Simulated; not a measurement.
# TiH+ (quintet): correlated methods under varied settings at distance Ti1–H2 = 4.226 Å, part 2 of 2

Gaussian basis; the settings change from run to run. The steps go on from the part before.

**7. MRCISD+Q(relaxed)(4,6)/def2-mTZVP**

File in.yaml:

```yaml
crystal:
  periodic: [false, false, false]
  atoms:
    - {symbol: Ti, position_ang: [0.000000, 0.000000, 0.000000]}
    - {symbol: H, position_ang: [0.000000, 0.000000, 4.226000]}
basis:
  gaussian: {orbitals: def2-mTZVP}
total_charge: 1
magnetization: {spin_polarized: false, initial_magnetization: 4}
correlation: {method: fic_mrcisd_q_relaxed, electrons: outside_noble_gas, active_space: {window: {electrons: 4, orbitals: 6}, states: [{multiplicity: 5, weights: [0.5, 1, 1, 1]}]}}
```

The run is started by

```sh
$ dft run in.yaml --threads 1 --pin off --events-out ev --progress --plain --max-ram 2393MiB
```

Standard output:

```text
Functional definition: HF
  name "HF"
  cite "Fock, Z. Phys. 61, 126 (1930) doi:10.1007/BF01340294"
  parent pbe
  exchange = exact_x
  correlation = 0
598 factors; integrals over basis functions are off by at most 1.2e-7 eV
mean field evaluation 1: about -23092.7657 eV, gradient 1.4e1 eV
mean field evaluation 2: about -23092.7826 eV, gradient 1.4e1 eV
mean field evaluation 4: about -23093.6280 eV, gradient 1.1e0 eV
mean field evaluation 8: about -23093.6387 eV, gradient 2.8e-1 eV
mean field evaluation 16: about -23093.7174 eV, gradient 6.0e-1 eV
mean field evaluation 32: about -23093.6400 eV, gradient 2.5e-2 eV
mean field evaluation 64: about -23093.4873 eV, gradient 1.1e-1 eV
mean field evaluation 96: about -23093.9477 eV, gradient 1.1e-2 eV
mean field evaluation 128: about -23093.9506 eV, gradient 8.3e-2 eV
mean field evaluation 160: about -23093.7161 eV, gradient 6.0e-1 eV
mean field evaluation 192: about -23092.0624 eV, gradient 1.4e1 eV
mean field evaluation 224: about -23093.9486 eV, gradient 2.0e-3 eV
mean field evaluation 256: about -23093.8617 eV, gradient 1.3e0 eV
mean field evaluation 288: about -23093.9277 eV, gradient 1.1e0 eV
mean field evaluation 320: about -23093.9483 eV, gradient 3.0e-3 eV
mean field evaluation 352: about -23093.9485 eV, gradient 5.1e-2 eV
mean field evaluation 384: about -23090.7104 eV, gradient 3.4e1 eV
mean field evaluation 416: about -23093.6267 eV, gradient 8.0e-1 eV
mean field evaluation 448: about -23093.9483 eV, gradient 2.5e-2 eV
mean field evaluation 480: about -23093.6401 eV, gradient 8.5e-6 eV
mean field -23093.94861398 eV, -848.6869579233 hartree, gradient 2.8e-6 eV, S^2 6.000000; 24 other end points of the search recorded, 0 dependent functions left out
reference -23093.94837931 eV, -848.6869492990 hartree; 13, 9 occupied and 23, 27 virtual orbitals, 598 factors
state -23093.94750067 eV, -848.6869170099 hartree
state -23093.94740371 eV, -848.6869134466 hartree
state -23093.94710386 eV, -848.6869024273 hartree
state -23093.63342528 eV, -848.6753749522 hartree
contracted CI cycle   1: correlation -0.00000000 eV, -0.0000000000 hartree, residual 3.41e0 eV
contracted CI cycle   2: correlation -0.17182579 eV, -0.0063144814 hartree, residual 5.04e-1 eV
contracted CI cycle   3: correlation -0.17639676 eV, -0.0064824615 hartree, residual 9.66e-2 eV
contracted CI cycle   4: correlation -0.17660145 eV, -0.0064899836 hartree, residual 2.87e-2 eV
contracted CI cycle   5: correlation -0.17663095 eV, -0.0064910677 hartree, residual 2.26e-2 eV
contracted CI cycle   6: correlation -0.17665309 eV, -0.0064918813 hartree, residual 1.43e-2 eV
contracted CI cycle   7: correlation -0.17666987 eV, -0.0064924980 hartree, residual 1.86e-2 eV
contracted CI cycle   8: correlation -0.17669170 eV, -0.0064933001 hartree, residual 1.97e-2 eV
contracted CI cycle   9: correlation -0.17670281 eV, -0.0064937084 hartree, residual 7.55e-3 eV
contracted CI cycle  10: correlation -0.17670400 eV, -0.0064937521 hartree, residual 2.42e-3 eV
contracted CI cycle  11: correlation -0.17670413 eV, -0.0064937569 hartree, residual 7.61e-4 eV
state -23093.94750067 eV, -848.6869170099 hartree; corrected -23094.12486754 eV, -848.6934351219 hartree
contracted CI cycle   1: correlation 0.00000000 eV, 0.0000000000 hartree, residual 3.41e0 eV
contracted CI cycle   2: correlation -0.17182290 eV, -0.0063143753 hartree, residual 5.02e-1 eV
contracted CI cycle   3: correlation -0.17635829 eV, -0.0064810476 hartree, residual 1.09e-1 eV
contracted CI cycle   4: correlation -0.17657397 eV, -0.0064889736 hartree, residual 5.54e-2 eV
contracted CI cycle   5: correlation -0.17667126 eV, -0.0064925490 hartree, residual 2.99e-2 eV
contracted CI cycle   6: correlation -0.17675114 eV, -0.0064954847 hartree, residual 3.44e-2 eV
contracted CI cycle   7: correlation -0.17680626 eV, -0.0064975103 hartree, residual 3.19e-2 eV
contracted CI cycle   8: correlation -0.17686798 eV, -0.0064997785 hartree, residual 3.16e-2 eV
contracted CI cycle   9: correlation -0.17690481 eV, -0.0065011318 hartree, residual 1.27e-2 eV
contracted CI cycle  10: correlation -0.17690985 eV, -0.0065013169 hartree, residual 6.87e-3 eV
contracted CI cycle  11: correlation -0.17691286 eV, -0.0065014278 hartree, residual 8.40e-3 eV
contracted CI cycle  12: correlation -0.17691965 eV, -0.0065016773 hartree, residual 1.40e-2 eV
contracted CI cycle  13: correlation -0.17693270 eV, -0.0065021567 hartree, residual 1.10e-2 eV
contracted CI cycle  14: correlation -0.17693981 eV, -0.0065024181 hartree, residual 1.05e-2 eV
contracted CI cycle  15: correlation -0.17694547 eV, -0.0065026261 hartree, residual 1.06e-2 eV
contracted CI cycle  16: correlation -0.17695334 eV, -0.0065029152 hartree, residual 1.42e-2 eV
contracted CI cycle  17: correlation -0.17696398 eV, -0.0065033063 hartree, residual 1.67e-2 eV
contracted CI cycle  18: correlation -0.17698361 eV, -0.0065040276 hartree, residual 1.93e-2 eV
contracted CI cycle  19: correlation -0.17700715 eV, -0.0065048929 hartree, residual 2.55e-2 eV
contracted CI cycle  20: correlation -0.17704593 eV, -0.0065063179 hartree, residual 3.08e-2 eV
contracted CI cycle  21: correlation -0.17708049 eV, -0.0065075879 hartree, residual 1.58e-2 eV
contracted CI cycle  22: correlation -0.17708859 eV, -0.0065078855 hartree, residual 1.28e-2 eV
contracted CI cycle  23: correlation -0.17709511 eV, -0.0065081252 hartree, residual 5.54e-3 eV
contracted CI cycle  24: correlation -0.17709590 eV, -0.0065081542 hartree, residual 2.12e-3 eV
contracted CI cycle  25: correlation -0.17709608 eV, -0.0065081609 hartree, residual 1.29e-3 eV
contracted CI cycle  26: correlation -0.17709617 eV, -0.0065081642 hartree, residual 9.31e-4 eV
state -23093.94740371 eV, -848.6869134466 hartree; corrected -23094.12630130 eV, -848.6934878119 hartree
contracted CI cycle   1: correlation 0.00000000 eV, 0.0000000000 hartree, residual 3.41e0 eV
contracted CI cycle   2: correlation -0.17196405 eV, -0.0063195624 hartree, residual 5.02e-1 eV
contracted CI cycle   3: correlation -0.17646976 eV, -0.0064851440 hartree, residual 1.12e-1 eV
contracted CI cycle   4: correlation -0.17669808 eV, -0.0064935348 hartree, residual 5.62e-2 eV
contracted CI cycle   5: correlation -0.17678948 eV, -0.0064968934 hartree, residual 2.64e-2 eV
contracted CI cycle   6: correlation -0.17684275 eV, -0.0064988513 hartree, residual 2.87e-2 eV
contracted CI cycle   7: correlation -0.17687617 eV, -0.0065000795 hartree, residual 2.32e-2 eV
contracted CI cycle   8: correlation -0.17691510 eV, -0.0065015102 hartree, residual 2.49e-2 eV
contracted CI cycle   9: correlation -0.17693705 eV, -0.0065023167 hartree, residual 1.32e-2 eV
contracted CI cycle  10: correlation -0.17694322 eV, -0.0065025433 hartree, residual 7.59e-3 eV
contracted CI cycle  11: correlation -0.17694733 eV, -0.0065026944 hartree, residual 8.85e-3 eV
contracted CI cycle  12: correlation -0.17695704 eV, -0.0065030512 hartree, residual 1.80e-2 eV
contracted CI cycle  13: correlation -0.17698865 eV, -0.0065042129 hartree, residual 1.97e-2 eV
contracted CI cycle  14: correlation -0.17701401 eV, -0.0065051449 hartree, residual 1.86e-2 eV
contracted CI cycle  15: correlation -0.17703031 eV, -0.0065057440 hartree, residual 1.65e-2 eV
contracted CI cycle  16: correlation -0.17704985 eV, -0.0065064619 hartree, residual 2.00e-2 eV
contracted CI cycle  17: correlation -0.17707491 eV, -0.0065073831 hartree, residual 2.13e-2 eV
contracted CI cycle  18: correlation -0.17709251 eV, -0.0065080297 hartree, residual 1.83e-2 eV
contracted CI cycle  19: correlation -0.17712719 eV, -0.0065093040 hartree, residual 2.88e-2 eV
contracted CI cycle  20: correlation -0.17717710 eV, -0.0065111382 hartree, residual 1.87e-2 eV
contracted CI cycle  21: correlation -0.17719046 eV, -0.0065116294 hartree, residual 1.31e-2 eV
contracted CI cycle  22: correlation -0.17719572 eV, -0.0065118226 hartree, residual 8.31e-3 eV
contracted CI cycle  23: correlation -0.17719788 eV, -0.0065119020 hartree, residual 3.15e-3 eV
contracted CI cycle  24: correlation -0.17719819 eV, -0.0065119132 hartree, residual 1.41e-3 eV
contracted CI cycle  25: correlation -0.17719826 eV, -0.0065119159 hartree, residual 1.15e-3 eV
contracted CI cycle  26: correlation -0.17719832 eV, -0.0065119181 hartree, residual 1.02e-3 eV
contracted CI cycle  27: correlation -0.17719835 eV, -0.0065119194 hartree, residual 4.68e-4 eV
state -23093.94710386 eV, -848.6869024273 hartree; corrected -23094.12651398 eV, -848.6934956274 hartree
contracted CI cycle   1: correlation 0.00000000 eV, 0.0000000000 hartree, residual 3.63e0 eV
contracted CI cycle   2: correlation -0.26344755 eV, -0.0096815190 hartree, residual 1.12e0 eV
contracted CI cycle   3: correlation -0.38356538 eV, -0.0140957677 hartree, residual 1.56e0 eV
contracted CI cycle   4: correlation -0.46345998 eV, -0.0170318403 hartree, residual 8.72e-1 eV
contracted CI cycle   5: correlation -0.48127092 eV, -0.0176863803 hartree, residual 4.55e-1 eV
contracted CI cycle   6: correlation -0.48624071 eV, -0.0178690164 hartree, residual 1.59e-1 eV
contracted CI cycle   7: correlation -0.48711093 eV, -0.0179009964 hartree, residual 8.55e-2 eV
contracted CI cycle   8: correlation -0.48726906 eV, -0.0179068077 hartree, residual 3.30e-2 eV
contracted CI cycle   9: correlation -0.48729342 eV, -0.0179077030 hartree, residual 8.85e-3 eV
contracted CI cycle  10: correlation -0.48729580 eV, -0.0179077903 hartree, residual 6.56e-3 eV
contracted CI cycle  11: correlation -0.48729733 eV, -0.0179078465 hartree, residual 4.35e-3 eV
contracted CI cycle  12: correlation -0.48729813 eV, -0.0179078762 hartree, residual 3.36e-3 eV
contracted CI cycle  13: correlation -0.48729866 eV, -0.0179078954 hartree, residual 3.70e-3 eV
contracted CI cycle  14: correlation -0.48729933 eV, -0.0179079203 hartree, residual 4.29e-3 eV
contracted CI cycle  15: correlation -0.48730032 eV, -0.0179079565 hartree, residual 3.01e-3 eV
contracted CI cycle  16: correlation -0.48730066 eV, -0.0179079690 hartree, residual 2.10e-3 eV
contracted CI cycle  17: correlation -0.48730078 eV, -0.0179079733 hartree, residual 1.64e-3 eV
contracted CI cycle  18: correlation -0.48730090 eV, -0.0179079777 hartree, residual 1.88e-3 eV
contracted CI cycle  19: correlation -0.48730121 eV, -0.0179079893 hartree, residual 4.03e-3 eV
contracted CI cycle  20: correlation -0.48728859 eV, -0.0179075253 hartree, residual 4.19e-2 eV
contracted CI cycle  21: correlation -0.48729788 eV, -0.0179078669 hartree, residual 4.21e-3 eV
contracted CI cycle  22: correlation -0.48729834 eV, -0.0179078835 hartree, residual 2.21e-3 eV
contracted CI cycle  23: correlation -0.48729853 eV, -0.0179078906 hartree, residual 1.19e-3 eV
contracted CI cycle  24: correlation -0.48729857 eV, -0.0179078923 hartree, residual 5.88e-4 eV
contracted CI cycle  25: correlation -0.48729858 eV, -0.0179078927 hartree, residual 4.11e-4 eV
state -23093.63342528 eV, -848.6753749522 hartree; corrected -23094.23662165 eV, -848.6975420099 hartree
Total energy: -23094.15767734 eV, -848.6946408600 hartree
```

Run time: 16 s. Hardware: 1 thread of Arm Neoverse V1, shared host.

From the report: 15 determinants; active occupations (of the averaged states) 1.00, 1.00, 0.57, 0.57, 0.57, 0.29.

**8. FCI/def2-SVPD**

File in.yaml:

```yaml
crystal:
  periodic: [false, false, false]
  atoms:
    - {symbol: Ti, position_ang: [0.000000, 0.000000, 0.000000]}
    - {symbol: H, position_ang: [0.000000, 0.000000, 4.226000]}
basis:
  gaussian: {orbitals: def2-SVPD}
total_charge: 1
magnetization: {spin_polarized: false, initial_magnetization: 4}
correlation: {method: fci, electrons: outside_noble_gas}
accuracy: high
scf: {lower_state_search: light}
```

Launched as before.

Standard output:

```text
Functional definition: HF
  name "HF"
  cite "Fock, Z. Phys. 61, 126 (1930) doi:10.1007/BF01340294"
  parent pbe
  exchange = exact_x
  correlation = 0
770 factors; integrals over basis functions are off by at most 4.4e-9 eV
mean field evaluation 1: about -23089.7040 eV, gradient 9.4e0 eV
mean field evaluation 2: about -23089.7232 eV, gradient 9.4e0 eV
mean field evaluation 4: about -23090.5003 eV, gradient 1.6e0 eV
mean field evaluation 8: about -23090.6941 eV, gradient 1.4e0 eV
mean field evaluation 16: about -23091.0722 eV, gradient 2.1e-2 eV
mean field evaluation 32: about -23091.0723 eV, gradient 4.6e-3 eV
mean field evaluation 64: about -23091.0724 eV, gradient 2.0e-7 eV
mean field evaluation 96: about -23090.7569 eV, gradient 9.4e-7 eV
mean field evaluation 128: about -23091.0722 eV, gradient 3.6e-3 eV
mean field evaluation 160: about -23091.0723 eV, gradient 2.6e-3 eV
mean field evaluation 192: about -23091.0724 eV, gradient 1.2e-3 eV
mean field evaluation 224: about -23091.0723 eV, gradient 1.7e-3 eV
mean field evaluation 256: about -23091.0724 eV, gradient 2.0e-3 eV
mean field evaluation 288: about -23091.0724 eV, gradient 4.5e-4 eV
mean field evaluation 320: about -23090.4080 eV, gradient 4.1e0 eV
mean field evaluation 352: about -23091.0722 eV, gradient 4.7e-4 eV
mean field evaluation 384: about -23091.0723 eV, gradient 5.7e-3 eV
mean field evaluation 416: about -23091.0724 eV, gradient 5.0e-3 eV
mean field evaluation 448: about -23088.6047 eV, gradient 1.8e1 eV
mean field evaluation 480: about -23090.2180 eV, gradient 1.1e0 eV
mean field evaluation 512: about -23090.5043 eV, gradient 2.4e-2 eV
mean field evaluation 544: about -23090.7820 eV, gradient 1.3e0 eV
mean field evaluation 576: about -23091.0724 eV, gradient 1.3e-11 eV
mean field -23091.07239475 eV, -848.5812588162 hartree, gradient 1.3e-11 eV, S^2 6.000000; 19 other end points of the search recorded, 0 dependent functions left out
mean field evaluation 608: about -23091.1471 eV, gradient 1.4e-3 eV
mean field evaluation 640: about -23090.7139 eV, gradient 2.1e0 eV
mean field evaluation 672: about -23091.1470 eV, gradient 5.9e-3 eV
mean field evaluation 704: about -23091.1471 eV, gradient 2.6e-4 eV
mean field evaluation 736: about -23091.1457 eV, gradient 5.6e-1 eV
mean field evaluation 768: about -23091.1458 eV, gradient 5.6e-1 eV
mean field evaluation 800: about -23091.1472 eV, gradient 5.6e-3 eV
mean field evaluation 832: about -23089.5806 eV, gradient 7.6e0 eV
mean field evaluation 864: about -23091.1450 eV, gradient 2.6e-1 eV
mean field evaluation 896: about -23089.4784 eV, gradient 9.5e0 eV
mean field evaluation 928: about -23091.1472 eV, gradient 1.7e-3 eV
mean field evaluation 960: about -23090.8977 eV, gradient 1.7e0 eV
mean field evaluation 992: about -23091.1470 eV, gradient 6.3e-3 eV
mean field evaluation 1024: about -23091.1470 eV, gradient 1.3e-4 eV
mean field evaluation 1056: about -23091.1456 eV, gradient 6.4e-1 eV
mean field evaluation 1088: about -23091.1470 eV, gradient 5.8e-3 eV
mean field evaluation 1120: about -23091.1456 eV, gradient 6.4e-1 eV
mean field evaluation 1152: about -23091.1470 eV, gradient 5.5e-3 eV
mean field evaluation 1184: about -23091.1456 eV, gradient 5.5e-1 eV
mean field evaluation 1216: about -23091.1470 eV, gradient 6.4e-3 eV
mean field evaluation 1248: about -23091.1470 eV, gradient 1.4e-4 eV
determinant -23091.07232621 eV, -848.5812562971 hartree, with singles and doubles -23091.27937853 eV, -848.5888653298 hartree
determinant -23091.07218702 eV, -848.5812511819 hartree, with singles and doubles -23091.27938224 eV, -848.5888654661 hartree
determinant -23091.07232621 eV, -848.5812562971 hartree, with singles and doubles -23091.29002917 eV, -848.5892567335 hartree
determinant -23091.07218702 eV, -848.5812511819 hartree, with singles and doubles -23091.28997469 eV, -848.5892547313 hartree
9 core orbitals not correlated: weight in the atoms' cores, before any rotation towards them, 1.000 or more for the frozen orbitals, at most 0.000 for the correlated occupied ones
reference -23091.07232621 eV, -848.5812562971 hartree; 4, 0 occupied and 29, 33 virtual orbitals, 770 factors
state -23091.29087731 eV, -848.5892879022 hartree
Total energy: -23091.29087731 eV, -848.5892879022 hartree
```

Run time: 25 s. Hardware: 1 thread of Arm Neoverse V1, shared host.

From the report: 10,200 determinants, symmetry B1.

**9. All runs side by side**

| level | correlated | functions | energy (eV) | time |
| --- | --- | --- | --- | --- |
| MP2 on UHF/6-31G* | valence | 38 | -23097.0642 | 4.8 s |
| CCSD(T) on ROHF/def2-TZVP | outside noble gas | 51 | -23094.3057 | 4.2 s |
| NEVPT4(SD)(4,7)/6-31G* | outside noble gas | 38 | -23092.5299 | 22 s |
| CISD/cc-pVTZ | outside noble gas | 82 | -23094.8381 | 29 s |
| NEVPT2(4,6)/def2-mTZVP | valence | 36 | -23098.6173 | 1.4 s |
| MRCISD+Q(relaxed)(4,6)/def2-mTZVP (mean of several states) | outside noble gas | 36 | -23094.1577 | 16 s |
| FCI/def2-SVPD | outside noble gas | 42 | -23091.2909 | 25 s |

**10. What came out**

This closing draws on all 2 parts.

| quantity | value |
| --- | --- |
| runs | 7 |
| quickest | NEVPT2(4,6)/def2-mTZVP, 1.4 s |
| slowest | CISD/cc-pVTZ, 29 s |

**Reading.** Total energies in different bases, with other cores or another treatment of relativity can't be set against each other. CISD/cc-pVTZ took 21 times as long as NEVPT2(4,6)/def2-mTZVP; the jobs differ in more than the method.
